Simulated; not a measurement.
**AlGeH (triplet): from Hartree-Fock to the top rungs, cc-pVDZ**

Aim: climb from Hartree-Fock through coupled cluster and multireference methods for AlGeH (triplet) at one geometry and basis, and see what each rung misses.

Program: an electronic-structure code, Gaussian basis. Level of theory: cc-pVDZ, core rule «outside noble gas», up to 19 orbitals frozen. These are calculated values, not measurements.

The runs, in order: UHF; CCSD(T) on ROHF; CCSD(T) on UHF; BCCD(T) on ROHF; CISD; CCSDT(Q) on ROHF; CCSDT(Q) on UHF; CASSCF and MRCISD+Q, 8 electrons in 9 orbitals; CASSCF and MRCISD+Q(relaxed), 8 electrons in 9 orbitals; CASSCF and NEVPT2, 8 electrons in 9 orbitals.

24 further runs of the same task are left out: 2 for a known fault of the program, 8 that didn't finish, 14 set aside as unsound or not needed.

### Step 1. What is computed

The geometry is a PBE0/def2-TZVP stationary point (not a proven minimum). No spin-orbit coupling is included. The filled d shell of Ge may be among the frozen orbitals whatever the setting's name suggests; the logs give the count.

3 atoms, charge 0, spin multiplicity 3.

Atoms are counted from 1 here; the program's logs count them from 0.

Bond lengths: Ge1–Al2 2.388 Å, Al2–H3 1.601 Å. Angles: Ge1–Al2–H3 180.0°.

As a file:

```csv
atom,x (Å),y (Å),z (Å)
Ge1,0.00000,0.00000,2.12599
Al2,0.00000,0.00000,-0.26245
H3,0.00000,0.00000,-1.86354
```

In the tables R marks a restricted open-shell determinant and U an unrestricted one; 'valence' is the active space of 8 electrons in 9 orbitals; energies count from the table's Hartree-Fock row.

### Step 2. UHF

in.yaml reads:

```yaml
crystal:
  periodic: [false, false, false]
  atoms:
    - {symbol: Ge, position_ang: [0.000000, 0.000000, 2.125993]}
    - {symbol: Al, position_ang: [0.000000, 0.000000, -0.262451]}
    - {symbol: H, position_ang: [0.000000, 0.000000, -1.863543]}
basis:
  gaussian: {orbitals: cc-pVDZ}
magnetization: {spin_polarized: true, initial_magnetization: 2}
hamiltonian: {xc: hf}
output: {orbitals: {seedname: orbitals}}
```

The run is started by

```console
> dft run in.yaml --threads 1 --pin off --events-out ev --progress --plain --max-ram 2393MiB
```

The log of the run:

```text
Functional definition: HF
  name "HF"
  cite "Fock, Z. Phys. 61, 126 (1930) doi:10.1007/BF01340294"
  parent pbe
  exchange = exact_x
  correlation = 0
553 factors; integrals over basis functions are off by at most 1.0e-3 eV
mean field evaluation 1: about -63069.7412 eV, gradient 5.7e0 eV
mean field evaluation 2: about -63069.7437 eV, gradient 5.7e0 eV
mean field evaluation 4: about -63070.2508 eV, gradient 6.8e-1 eV
mean field evaluation 8: about -63070.2638 eV, gradient 1.4e-2 eV
mean field evaluation 16: about -63056.4657 eV, gradient 9.6e0 eV
mean field -63070.26376553 eV, -2317.7894428232 hartree, gradient 1.6e-5 eV, S^2 2.018793; 0 other end points of the search recorded, 0 dependent functions left out
reference -63070.26376553 eV, -2317.7894428232 hartree; 24, 22 occupied and 26, 28 virtual orbitals, 553 factors
Total energy: -63070.26376553 eV, -2317.7894428232 hartree
```

Wall time 0.96 s (1 thread of Arm Neoverse V1, shared host).

From the report: ⟨S²⟩ of the determinant 2.019 (pure triplet: 2.00).

### Step 3. CCSD(T) on ROHF

in.yaml: that of step 2 with these lines changed.

```diff
@@ -8,4 +8,3 @@
   gaussian: {orbitals: cc-pVDZ}
-magnetization: {spin_polarized: true, initial_magnetization: 2}
-hamiltonian: {xc: hf}
-output: {orbitals: {seedname: orbitals}}
+magnetization: {spin_polarized: false, initial_magnetization: 2}
+correlation: {method: ccsd_t, electrons: outside_noble_gas}
```

Same command.

The log of the run (excerpt; [...] marks lines left out):

```text
Functional definition: HF
  name "HF"
  cite "Fock, Z. Phys. 61, 126 (1930) doi:10.1007/BF01340294"
  parent pbe
[...]
553 factors; integrals over basis functions are off by at most 1.0e-3 eV
[...]
mean field -63070.17486794 eV, -2317.7861758970 hartree, gradient 1.9e-6 eV, S^2 2.000000; 2 other end points of the search recorded, 0 dependent functions left out
determinant -63070.17486794 eV, -2317.7861758970 hartree, with singles and doubles -63074.05423159 eV, -2317.9287398813 hartree
determinant -63068.15342812 eV, -2317.7118893537 hartree, with singles and doubles -63072.29782024 eV, -2317.8641929548 hartree
determinant -63067.68498308 eV, -2317.6946743158 hartree, with singles and doubles -63071.47265647 eV, -2317.8338687458 hartree
19 core orbitals not correlated: weight in the atoms' cores, before any rotation towards them, 1.000 or more for the frozen orbitals, at most 0.000 for the correlated occupied ones
reference -63070.17486794 eV, -2317.7861758970 hartree; 5, 3 occupied and 26, 28 virtual orbitals, 553 factors
second order -3.06216831 eV of doubles, -0.04479223 eV of singles
cycle   1  -3.87944859 eV  change   -8.5e-5 eV  update   7.3e-4
[...]
cycle   7  -3.87947361 eV  change    1.2e-7 eV  update   2.2e-6
perturbative correction -0.15542195 eV, -0.0057116513 hartree
Total energy: -63074.20976350 eV, -2317.9344555737 hartree
```

It took 2.3 s on 1 thread of Arm Neoverse V1, shared host.

From the report: correlation -4.0349 eV; T1 0.025; largest double amplitude 0.07.

### Step 4. CCSD(T) on UHF

in.yaml: that of step 3 with these lines changed.

```diff
@@ -8,3 +8,3 @@
   gaussian: {orbitals: cc-pVDZ}
-magnetization: {spin_polarized: false, initial_magnetization: 2}
+magnetization: {spin_polarized: true, initial_magnetization: 2}
 correlation: {method: ccsd_t, electrons: outside_noble_gas}
```

Same command.

The log of the run (excerpt; [...] marks lines left out):

```text
Functional definition: HF
  name "HF"
  cite "Fock, Z. Phys. 61, 126 (1930) doi:10.1007/BF01340294"
  parent pbe
[...]
553 factors; integrals over basis functions are off by at most 1.0e-3 eV
[...]
mean field -63070.26376553 eV, -2317.7894428232 hartree, gradient 9.9e-6 eV, S^2 2.018793; 1 other end points of the search recorded, 0 dependent functions left out
determinant -63070.26376553 eV, -2317.7894428232 hartree, with singles and doubles -63074.05974014 eV, -2317.9289423167 hartree
determinant -63068.51587157 eV, -2317.7252089047 hartree, with singles and doubles -63072.28809948 eV, -2317.8638357235 hartree
19 core orbitals not correlated: weight in the atoms' cores, before any rotation towards them, 1.000 or more for the frozen orbitals, at most 0.000 for the correlated occupied ones
reference -63070.26376553 eV, -2317.7894428232 hartree; 5, 3 occupied and 26, 28 virtual orbitals, 553 factors
second order -2.99512031 eV of doubles, -0.00000000 eV of singles
cycle   1  -3.79612984 eV  change   -1.6e-4 eV  update   8.5e-4
[...]
cycle   7  -3.79627756 eV  change    1.2e-6 eV  update   3.4e-6
perturbative correction -0.15300215 eV, -0.0056227252 hartree
Total energy: -63074.21304524 eV, -2317.9345761754 hartree
```

It took 2.2 s on 1 thread of Arm Neoverse V1, shared host.

From the report: ⟨S²⟩ of the determinant 2.019 (pure triplet: 2.00); correlation -3.9493 eV; T1 0.026; largest double amplitude 0.07.

### Step 5. BCCD(T) on ROHF

in.yaml: that of step 4 with these lines changed.

```diff
@@ -8,3 +8,3 @@
   gaussian: {orbitals: cc-pVDZ}
-magnetization: {spin_polarized: true, initial_magnetization: 2}
-correlation: {method: ccsd_t, electrons: outside_noble_gas}
+magnetization: {spin_polarized: false, initial_magnetization: 2}
+correlation: {method: bccd_t, electrons: outside_noble_gas}
```

The command is unchanged.

The log of the run (excerpt; [...] marks lines left out):

```text
Functional definition: HF
  name "HF"
  cite "Fock, Z. Phys. 61, 126 (1930) doi:10.1007/BF01340294"
  parent pbe
[...]
553 factors; integrals over basis functions are off by at most 1.0e-3 eV
[...]
mean field -63070.17486794 eV, -2317.7861758970 hartree, gradient 1.9e-6 eV, S^2 2.000000; 2 other end points of the search recorded, 0 dependent functions left out
determinant -63070.17486794 eV, -2317.7861758970 hartree, with singles and doubles -63074.05423159 eV, -2317.9287398813 hartree
determinant -63068.15342812 eV, -2317.7118893537 hartree, with singles and doubles -63072.29782024 eV, -2317.8641929548 hartree
determinant -63067.68498308 eV, -2317.6946743158 hartree, with singles and doubles -63071.47265647 eV, -2317.8338687458 hartree
19 core orbitals not correlated: weight in the atoms' cores, before any rotation towards them, 1.000 or more for the frozen orbitals, at most 0.000 for the correlated occupied ones
reference -63070.17486794 eV, -2317.7861758970 hartree; 5, 3 occupied and 26, 28 virtual orbitals, 553 factors
second order -3.06216831 eV of doubles, -0.04479223 eV of singles
cycle   1  -3.87483525 eV  change    4.5e-3 eV  update   1.2e-2
[...]
cycle   9  -3.87182248 eV  change   -1.3e-7 eV  update   6.3e-6
perturbative correction -0.16115759 eV, -0.0059224324 hartree
Total energy: -63074.20784802 eV, -2317.9343851811 hartree
```

It took 2.4 s on 1 thread of Arm Neoverse V1, shared host.

From the report: correlation -4.0330 eV; largest double amplitude 0.07.

### Step 6. CISD

in.yaml: that of step 5 with these lines changed.

```diff
@@ -9,2 +9,2 @@
 magnetization: {spin_polarized: false, initial_magnetization: 2}
-correlation: {method: bccd_t, electrons: outside_noble_gas}
+correlation: {active_space: {ras: {orbitals: [3, 2, 26], electrons: 8, max_holes: 2, max_particles: 2}, fixed_orbitals: true}}
```

The command is unchanged.

The log of the run:

```text
Functional definition: HF
  name "HF"
  cite "Fock, Z. Phys. 61, 126 (1930) doi:10.1007/BF01340294"
  parent pbe
  exchange = exact_x
  correlation = 0
553 factors; integrals over basis functions are off by at most 1.0e-3 eV
mean field evaluation 1: about -63069.7436 eV, gradient 6.9e0 eV
mean field evaluation 2: about -63069.7458 eV, gradient 6.9e0 eV
mean field evaluation 4: about -63070.1705 eV, gradient 5.8e-1 eV
mean field evaluation 8: about -63070.1749 eV, gradient 1.2e-3 eV
mean field -63070.17486794 eV, -2317.7861758970 hartree, gradient 1.9e-6 eV, S^2 2.000000; 0 other end points of the search recorded, 0 dependent functions left out
reference -63070.17486794 eV, -2317.7861758970 hartree; 24, 22 occupied and 26, 28 virtual orbitals, 553 factors
state -63073.82397818 eV, -2317.9202782247 hartree
Total energy: -63073.82397818 eV, -2317.9202782247 hartree
```

It took 1.5 s on 1 thread of Arm Neoverse V1, shared host.

From the report: 14,768 determinants.

### Step 7. CCSDT(Q) on ROHF

in.yaml: that of step 6 with these lines changed.

```diff
@@ -9,2 +9,2 @@
 magnetization: {spin_polarized: false, initial_magnetization: 2}
-correlation: {active_space: {ras: {orbitals: [3, 2, 26], electrons: 8, max_holes: 2, max_particles: 2}, fixed_orbitals: true}}
+correlation: {method: ccsdt_q, electrons: outside_noble_gas}
```

Launched as before.

The log of the run (excerpt; [...] marks lines left out):

```text
Functional definition: HF
  name "HF"
  cite "Fock, Z. Phys. 61, 126 (1930) doi:10.1007/BF01340294"
  parent pbe
[...]
938 factors; integrals over basis functions are off by at most 1.5e-7 eV
[...]
mean field -63070.17490538 eV, -2317.7861772727 hartree, gradient 1.7e-6 eV, S^2 2.000000; 2 other end points of the search recorded, 0 dependent functions left out
[...]
determinant -63070.17490538 eV, -2317.7861772727 hartree, with singles and doubles -63074.05426745 eV, -2317.9287411992 hartree
determinant -63068.15346781 eV, -2317.7118908122 hartree, with singles and doubles -63072.29785348 eV, -2317.8641941765 hartree
determinant -63067.68501560 eV, -2317.6946755110 hartree, with singles and doubles -63071.47271382 eV, -2317.8338708531 hartree
19 core orbitals not correlated: weight in the atoms' cores, before any rotation towards them, 1.000 or more for the frozen orbitals, at most 0.000 for the correlated occupied ones
reference -63070.17490538 eV, -2317.7861772727 hartree; 5, 3 occupied and 26, 28 virtual orbitals, 938 factors
second order -3.06218122 eV of doubles, -0.04479183 eV of singles
cycle   1  -3.65209801 eV  change   -5.4e-1 eV  update   8.5e-2
[...]
cycle  18  -4.07433870 eV  change   -3.7e-7 eV  update   3.2e-7
perturbative correction -0.01038263 eV, -0.0003815546 hartree
Total energy: -63074.25962671 eV, -2317.9362880127 hartree
```

Run time: 9 s. Hardware: 1 thread of Arm Neoverse V1, shared host.

From the report: correlation -4.0847 eV; T1 0.026; largest double amplitude 0.08.

### Step 8. CCSDT(Q) on UHF

in.yaml: that of step 7 with these lines changed.

```diff
@@ -8,3 +8,3 @@
   gaussian: {orbitals: cc-pVDZ}
-magnetization: {spin_polarized: false, initial_magnetization: 2}
+magnetization: {spin_polarized: true, initial_magnetization: 2}
 correlation: {method: ccsdt_q, electrons: outside_noble_gas}
```

Same command.

The log of the run (excerpt; [...] marks lines left out):

```text
Functional definition: HF
  name "HF"
  cite "Fock, Z. Phys. 61, 126 (1930) doi:10.1007/BF01340294"
  parent pbe
[...]
938 factors; integrals over basis functions are off by at most 1.5e-7 eV
[...]
mean field -63070.26380269 eV, -2317.7894441886 hartree, gradient 7.6e-6 eV, S^2 2.018793; 2 other end points of the search recorded, 0 dependent functions left out
determinant -63070.26380269 eV, -2317.7894441886 hartree, with singles and doubles -63074.05977582 eV, -2317.9289436281 hartree
determinant -63068.51590563 eV, -2317.7252101563 hartree, with singles and doubles -63072.28813126 eV, -2317.8638368913 hartree
determinant -63067.88419106 eV, -2317.7019950742 hartree, with singles and doubles -63071.47997748 eV, -2317.8341377879 hartree
19 core orbitals not correlated: weight in the atoms' cores, before any rotation towards them, 1.000 or more for the frozen orbitals, at most 0.000 for the correlated occupied ones
reference -63070.26380269 eV, -2317.7894441886 hartree; 5, 3 occupied and 26, 28 virtual orbitals, 938 factors
second order -2.99513329 eV of doubles, -0.00000000 eV of singles
cycle   1  -3.54508073 eV  change   -5.5e-1 eV  update   8.7e-2
[...]
cycle  16  -3.98948677 eV  change    5.9e-7 eV  update   9.3e-7
perturbative correction -0.01108806 eV, -0.0004074787 hartree
Total energy: -63074.26437753 eV, -2317.9364626021 hartree
```

Wall time 8 s (1 thread of Arm Neoverse V1, shared host).

From the report: ⟨S²⟩ of the determinant 2.019 (pure triplet: 2.00); correlation -4.0006 eV; T1 0.028; largest double amplitude 0.08.

(Continued in part 2 of 2.)
